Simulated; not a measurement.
The system is IrRu.

```xyz
2
Lattice="1.3481 0.7784 4.4258 -1.3481 0.7784 4.4258 0.0000 -1.5567 4.4258" Properties=species:S:1:pos:R:3 pbc="T T T"
Ir    0.0000    0.0000    0.0000
Ru    0.0000    0.0000    6.6387
```

The cell comes from a database or a generator and needn't be the stable form of this composition.

| Property | Result |
| --- | --- |
| Program | unnamed code |
| Task | relaxation of cell and atoms |
| Functional | PBE0 |
| Potentials or basis | built-in PAW |
| Cutoff | 420 eV (not typed: the program's choice for these potentials) |
| k mesh | 6 × 6 × 6 |
| Occupations | fermi-dirac, width 0.05 eV |
| Spin | no spin polarisation |

At the start: volume 13.93 Å³/atom.

Question: How do energy, volume and symmetry change on relaxing?

Answer: It ends after 5 steps and the volume is 13.69 Å³/atom (-1.7 %); space group R-3m (No. 166, to 0.05 Å).

Step by step:
```csv
step,energy change (eV),largest force (eV/Å),volume (Å³)
1,0.0000,0.0000,27.86
2,-0.0204,0.0000,27.43
3,-0.0206,0.0000,27.39
4,-0.0207,0.0000,27.39
5,-0.0204,0.0000,27.39
```

Final structure:
```xyz
2
Lattice="1.3470 0.7777 4.3574 -1.3470 0.7777 4.3574 0.0000 -1.5554 4.3574" Properties=species:S:1:pos:R:3 pbc="T T T"
Ir    0.0000    0.0000    0.0000
Ru    0.0000    0.0000    6.5361
```

Caveat: the k mesh is coarse (spacing up to 0.46 Å⁻¹), so the values aren't converged, least of all with exact exchange; the plane-wave basis is chosen anew once the cell has moved, so the energies of steps on either side of that aren't comparable; the PAW data sets come from PBE, with cores solved anew for the run's functional, which leaves a small shift of forces and pressure.

Timing: the PBE0 cell relaxation behind this (2 atoms in its input) took 86 s (wall time) on one NVIDIA H100 GPU, with 2 threads of AMD EPYC 7R13 (Zen 3). The host was shared, and the program was a development build.
